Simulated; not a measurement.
**NaH (Fm-3m): how far a G0W0 gap depends on its settings**

Aim: test how the G0W0 gap of the known phase of NaH (Fm-3m) with 2 atoms a cell moves with the number of bands, the screening cutoff and the other choices.

The runs shown are made with an electronic-structure code. G0W0, plane waves. No spin polarisation and no zero-point or thermal motion.

### Step 1. The cell

The cell was relaxed beforehand with r2SCAN.

It is cubic, Fm-3m (No. 225); a = 4.795 Å in the conventional setting, 13.78 Å³ an atom. Around Na lie 6 H at 2.40 Å; around H lie 6 Na at 2.40 Å.

The structure in full:

```
Na H
1.0
     0.00000    2.39751    2.39751
     2.39751    0.00000    2.39751
     2.39751    2.39751    0.00000
Na H
1 1
Direct
  0.00000 0.00000 0.00000
  0.50000 0.50000 0.50000
```

### Step 2. From LDA, 45 empty bands, 120 eV

File input.yaml:

```yaml
crystal:
  lattice:
    - [0.0, 2.3975116422, 2.3975116422]
    - [2.3975116422, 0.0, 2.3975116422]
    - [2.3975116422, 2.3975116422, 0.0]
  atoms:
    - { symbol: Na, position: [0.0, 0.0, 0.0] }
    - { symbol: H, position: [0.5, 0.5, 0.5] }
kpoints:
  mp_grid: { grid: [4, 4, 4] }
hamiltonian:
  xc: lda
scf:
  occupations: { method: fixed }
gw:
  n_empty_bands: 45
  ecut_chi: 120
  qp_bands: [v1, c1]
  qp_kpoints: band_edges
  screening: { model: contour_deformation }
```

Run with:

```sh
$ dft run input.yaml --threads 4 --pin off --max-ram 3686MiB --backend cpu --events-out ev --progress --plain --runs-dir out
```

Standard output, cut to the lines that bear on the results:

```text
Warning: RAYON_NUM_THREADS=4 ignored (pool sized by the plan → 4); use --threads N
[...]
Pseudopotentials: kind: paw
Pseudopotential: Na, paw, valence charge 9, recommended cutoff 420 eV (normal), Na.paw
Pseudopotential: H, paw, valence charge 1, recommended cutoff 420 eV (normal), H.paw
Functional definition: SPW92
[...]
Crystal: 2 atoms, lattice volume = 27.562 Å³
Basis set: ecut = 420 eV, 537 PW (Γ)
Bands: 9, of which v1, the nominal top of the filled ones, is band 5 counted from 1 (4 counted from 0)
Symmetry: 48 space group operations
Space group: Fm-3m (ITA 225), of the structure as read, at distance tolerance 3.0e-5 Å
k-points: 8 of 64
[...]
SCF iter   1: F=—  HF=-1482.692419 eV  |F-HF|=—  |Δ(HF+E_count)|=         —  Δρ=1.22e-2  dr2=3.19e-2  ethr=1.77e-3  ⟨swp⟩=4.2  Hψ=411  notcnv=0  defer=12
[...]
SCF iter   6: F=-1482.677738 eV  HF=-1482.677738 eV  |F-HF|=1.09e-11  |Δ(HF+E_count)|=  7.00e-10  Δρ=1.27e-6  dr2=1.16e-10  ethr=8.03e-11  ⟨swp⟩=2.8  Hψ=333  notcnv=0
[...]
NSCF: frozen V_eff on 8 k-points
G₀W₀ screening: q 1/8
G₀W₀ screening: q 2/8 (q-point 5)
G₀W₀ screening: q 3/8 (q-point 6)
G₀W₀ screening: q 4/8 (q-point 2)
G₀W₀ screening: q 5/8 (q-point 4)
G₀W₀ screening: q 6/8 (q-point 8)
G₀W₀ screening: q 7/8 (q-point 3)
G₀W₀ screening: q 8/8 (q-point 7)
G₀W₀ self-energy: k 1/4
G₀W₀ self-energy: k 2/4
G₀W₀ self-energy: k 3/4
G₀W₀ self-energy: k 4/4
NSCF: frozen V_eff on 1 k-points
SCF converged after 6 iterations
[...]
  bands read: the sum over 50 bands ends inside a degenerate multiplet in 2 slots, whose members it reads at an even weight; the widest, k=0: bands 50 to 51 (counted from 1) at 1/2 each
  gw.qp_kpoints: band_edges: 4 of 8 stored k-points solved, in 1 pass; an edge of the gap read off the rows below is read off those points alone
    valence top: of the k-points left out ik 5 came nearest to being solved in a further pass, in band 5 (counted from 1, as in the quasiparticle table): it holds the edge there only if its correction is more favourable than any solved in that band by at least 1.263 eV; those differ by 0.039 eV
    conduction bottom: of the k-points left out ik 5 came nearest to being solved in a further pass, in band 6 (counted from 1, as in the quasiparticle table): it holds the edge there only if its correction is more favourable than any solved in that band by at least 2.215 eV; those differ [...]
    ik  band        ε_KS         Σx   Σc(E_QP)       V_xc       Z   E_QP_lin       E_QP  E_QP is
     2     5     -0.0936   -14.3154     2.5611   -10.3792  0.7297    -1.5194    -1.4687  root
     2     6      4.2805    -3.7246    -3.3420    -8.0049  0.8025     5.2330     5.2188  root
     4     5      0.1431   -13.9177     2.3799   -10.1986  0.7340    -1.2415    -1.1961  root
     4     6      5.6251    -4.0134    -3.4860    -8.4105  0.7907     6.5515     6.5361  root
     6     5      0.6388   -13.8723     2.2856   -10.2190  0.7372    -0.7732    -0.7289  root
     6     6      5.1784    -4.1888    -3.3563    -8.4522  0.7951     6.1000     6.0854  root
     7     5      0.8351   -14.0770     2.2388   -10.4602  0.7395    -0.5858    -0.5429  root
     7     6      6.5822    -3.5617    -3.6886    -8.1726  0.7831     7.5233     7.5044  root
```

Wall time 1.8 s (4 threads of Arm Neoverse N1, shared host); peak memory 0.26 GiB.

On its 4×4×4 mesh the gap goes from 3.45 eV (LDA) to 5.76 eV, a shift of +2.31 eV, with 45 empty bands and a screening cutoff of 120 eV. The renormalisation factors Z of the two edge bands lie between 0.73 and 0.80.

### Step 3. From PBE, 15 empty bands, 60 eV

input.yaml: that of step 2 with these lines changed.

```diff
@@ -11,3 +11,3 @@
 hamiltonian:
-  xc: lda
+  xc: pbe
 scf:
@@ -15,4 +15,4 @@
 gw:
-  n_empty_bands: 45
-  ecut_chi: 120
+  n_empty_bands: 15
+  ecut_chi: 60
   qp_bands: [v1, c1]
```

Run with:

```sh
$ dft run input.yaml --threads 4 --pin off --max-ram 3686MiB --backend cpu --events-out ev --progress --plain --runs-dir out
```

Standard output:

```text
Warning: RAYON_NUM_THREADS=4 ignored (pool sized by the plan → 4); use --threads N
Engine: dft, aarch64-unknown-linux-gnu
[... 3 set-up lines as earlier in the session ...]
Functional definition: PBE
  parameter kappa = 0.804
  parameter beta = 0.06672455060314922
  exchange = pbe_x(kappa = kappa, mu = beta*pi^2/3)
  correlation = pbe_c(beta = beta)
Crystal: 2 atoms, lattice volume = 27.562 Å³
Basis set: ecut = 420 eV, 537 PW (Γ)
Bands: 9, of which v1, the nominal top of the filled ones, is band 5 counted from 1 (4 counted from 0)
[... 2 set-up lines as earlier in the session ...]
k-points: 8 of 64
Non-local potential: Na, projectors of the file, l = 0: 3, l = 1: 2, l = 2: 1
Non-local potential: H, projectors of the file, l = 0: 2, l = 1: 1
PAW form: soft (Blöchl's): semilocal exchange-correlation on the pseudo side does not see the compensation charge
PAW one-centre angular grid: Na, 110 points (default); XC on 64 Gauss nodes
PAW one-centre angular grid: H, 110 points (default); XC on 64 Gauss nodes
Initial density: superposition of atomic densities (neutral atoms: chi_scale 0, normalization atom), corrected by the library's trained network
Initial wavefunctions: pseudopotential atomic-orbital guess
Functional: x = pbe(κ = 0.804, μ = 0.2195149727645171), c = pbe(β = 0.06672455060314922)
SCF iter   1: F=—  HF=-1502.679642 eV  |F-HF|=—  |Δ(HF+E_count)|=         —  Δρ=5.52e-4  dr2=6.86e-5  ethr=1.77e-3  ⟨swp⟩=4.5  Hψ=413  notcnv=0  defer=14
preconditioner: auto → none  [insulator: Δε(μ)=3.791 eV  Ē_g=11.202 eV  n_scr=8 (ndim 8)  ℏωp=10.0 eV  f_vac=0.000  ε∞_Penn≈1.8]
SCF iter   2: F=—  HF=-1502.679478 eV  |F-HF|=—  |Δ(HF+E_count)|=   1.65e-4  Δρ=3.80e-4  dr2=3.56e-5  ethr=6.86e-7  ⟨swp⟩=2.4  Hψ=197  notcnv=0  defer=14
SCF iter   3: F=—  HF=-1502.679518 eV  |F-HF|=—  |Δ(HF+E_count)|=   4.06e-5  Δρ=4.11e-4  dr2=3.59e-5  ethr=3.56e-7  ⟨swp⟩=2.0  Hψ=121  notcnv=0  defer=14
SCF iter   4: F=—  HF=-1502.679505 eV  |F-HF|=—  |Δ(HF+E_count)|=   1.35e-5  Δρ=1.40e-4  dr2=4.08e-6  ethr=3.56e-7  ⟨swp⟩=1.8  Hψ=80  notcnv=0  defer=14
iter 5 did not close the SCF: its close was put off for the readings that it lacked (scf_convergence_deferred on its scf_iter line)
SCF iter   5: F=-1502.679503 eV  HF=-1502.679503 eV  |F-HF|=3.45e-9  |Δ(HF+E_count)|=   1.58e-6  Δρ=1.28e-5  dr2=3.93e-8  ethr=4.08e-8  ⟨swp⟩=1.9  Hψ=79  notcnv=0  defer=14
SCF iter   6: F=-1502.679503 eV  HF=-1502.679503 eV  |F-HF|=2.95e-10  |Δ(HF+E_count)|=   1.06e-8  Δρ=3.85e-6  dr2=2.49e-9  ethr=3.93e-10  ⟨swp⟩=3.9  Hψ=348  notcnv=0
SCF 1 converged in 6 iterations: F = -1502.679503 eV  dr2 = 2.49e-9
NSCF: frozen V_eff on 8 k-points
G₀W₀ screening: q 1/8
G₀W₀ screening: q 2/8 (q-point 5)
G₀W₀ screening: q 3/8 (q-point 6)
G₀W₀ screening: q 4/8 (q-point 2)
G₀W₀ screening: q 5/8 (q-point 4)
G₀W₀ screening: q 6/8 (q-point 8)
G₀W₀ screening: q 7/8 (q-point 3)
G₀W₀ screening: q 8/8 (q-point 7)
G₀W₀ self-energy: k 1/4
G₀W₀ self-energy: k 2/4
G₀W₀ self-energy: k 3/4
G₀W₀ self-energy: k 4/4
NSCF: frozen V_eff on 1 k-points
SCF converged after 6 iterations
Free energy (F): -1502.679503 eV
Harris-Foulkes:  -1502.679503 eV  (|F-HF|=2.95e-10)
Internal energy: -1502.679503 eV  (E = F + TS)
E sigma→0 (E₀):  -1502.679503 eV
Fermi energy:    0.946114 eV
--- Per-component energies (eV) ---
  E_band       = -225.793351
  E_kinetic    = 134.319524
  E_local      = -1321.243631  (includes V_loc(G=0)·N_el)
  E_nonlocal   = 116.581065
  E_hartree    = 473.442533
  E_xc         = -48.256471
  E_vxc        = -62.069996  (∫ρ·V_xc dr)
  E_paw        = -263.559506  (= ΣΔE_a)
  E_vpaw       = -40.263962  (= ΣTr[D̂ρ^β])
  E_aug_tail   = -0.000973  (compensation charges beyond the density's cutoff)
  E_ewald      = -593.962044
  E_smearing   = -0.000000  (= −TS)
  E_closure    = -0.000000  (closes the sum)
  Σ components = -1502.679503   (vs F -1502.679503, Δ=0.00e0)
--- Band table (eV; the first three rows and the last of 8) ---
  k-point 0: bands = ["-49.2418", "-21.1181", "-21.1181", "-21.1181", "-2.7294", "11.5758", "16.7197", "16.7197", "16.7197"]
  k-point 1: bands = ["-49.2381", "-21.1692", "-21.1242", "-21.1242", "-1.6833", "8.2822", "12.6315", "15.1131", "15.1131"]
  k-point 2: bands = ["-49.2344", "-21.2194", "-21.1303", "-21.1303", "0.0760", "4.7488", "11.8865", "14.4753", "14.4753"]
  k-point 7: bands = ["-49.2320", "-21.1803", "-21.1803", "-21.1546", "0.9461", "7.0347", "7.0347", "9.4610", "17.5924"]
--- G₀W₀: contour deformation, 5 samples at zero and on the imaginary axis and 2 off it, 64 q-points, 15 empty bands' worth ---
  eigenvalues of the whole cell's RPA ε∞ on this k-mesh (on a slab, of 1 + 4πα/V) = 2.8603, 2.8603, 2.8603; static W/v taken at q = 0 is 0.349619
  bands read: the sum over 20 bands ends inside a degenerate multiplet in 3 slots, whose members it reads at an even weight; the widest, k=0: bands 20 to 22 (counted from 1) at 1/3 each
  gw.qp_kpoints: band_edges: 4 of 8 stored k-points solved, in 1 pass; an edge of the gap read off the rows below is read off those points alone
    valence top: of the k-points left out ik 5 came nearest to being solved in a further pass, in band 5 (counted from 1, as in the quasiparticle table): it holds the edge there only if its correction is more favourable than any solved in that band by at least 1.209 eV; those differ by 0.121 eV
    conduction bottom: of the k-points left out ik 5 came nearest to being solved in a further pass, in band 6 (counted from 1, as in the quasiparticle table): it holds the edge there only if its correction is more favourable than any solved in that band by at least 2.088 eV; those differ by 0.095 eV
    ik  band        ε_KS         Σx   Σc(E_QP)       V_xc       Z   E_QP_lin       E_QP  E_QP is
     2     5      0.0760   -14.5789     2.8054   -10.5061  0.7400    -1.2312    -1.1913  root
     2     6      4.7488    -3.5906    -3.0171    -7.4878  0.8112     5.6405     5.6289  root
     4     5      0.3087   -14.2249     2.6595   -10.3549  0.7441    -0.9363    -0.9018  root
     4     6      6.0525    -3.8957    -3.1430    -7.9575  0.8008     6.9859     6.9714  root
     6     5      0.7658   -14.2047     2.6010   -10.4476  0.7472    -0.4197    -0.3904  root
     6     6      5.6256    -4.0520    -3.0776    -7.9532  0.8044     6.4604     6.4493  root
     7     5      0.9461   -14.4093     2.5589   -10.7046  0.7496    -0.2273    -0.1997  root
     7     6      7.0347    -3.4536    -3.3641    -7.6745  0.7929     7.9063     7.8915  root
```

Wall time 1.1 s (4 threads of Arm Neoverse N1, shared host); peak memory 0.25 GiB.

With 15 empty bands and 60 eV for the screening, the 4×4×4 mesh shows 3.80 eV for PBE and 5.83 eV for the quasiparticles (+2.03 eV). The renormalisation factors Z of the two edge bands lie between 0.74 and 0.81.

(Part 1 of 2 ends here.)
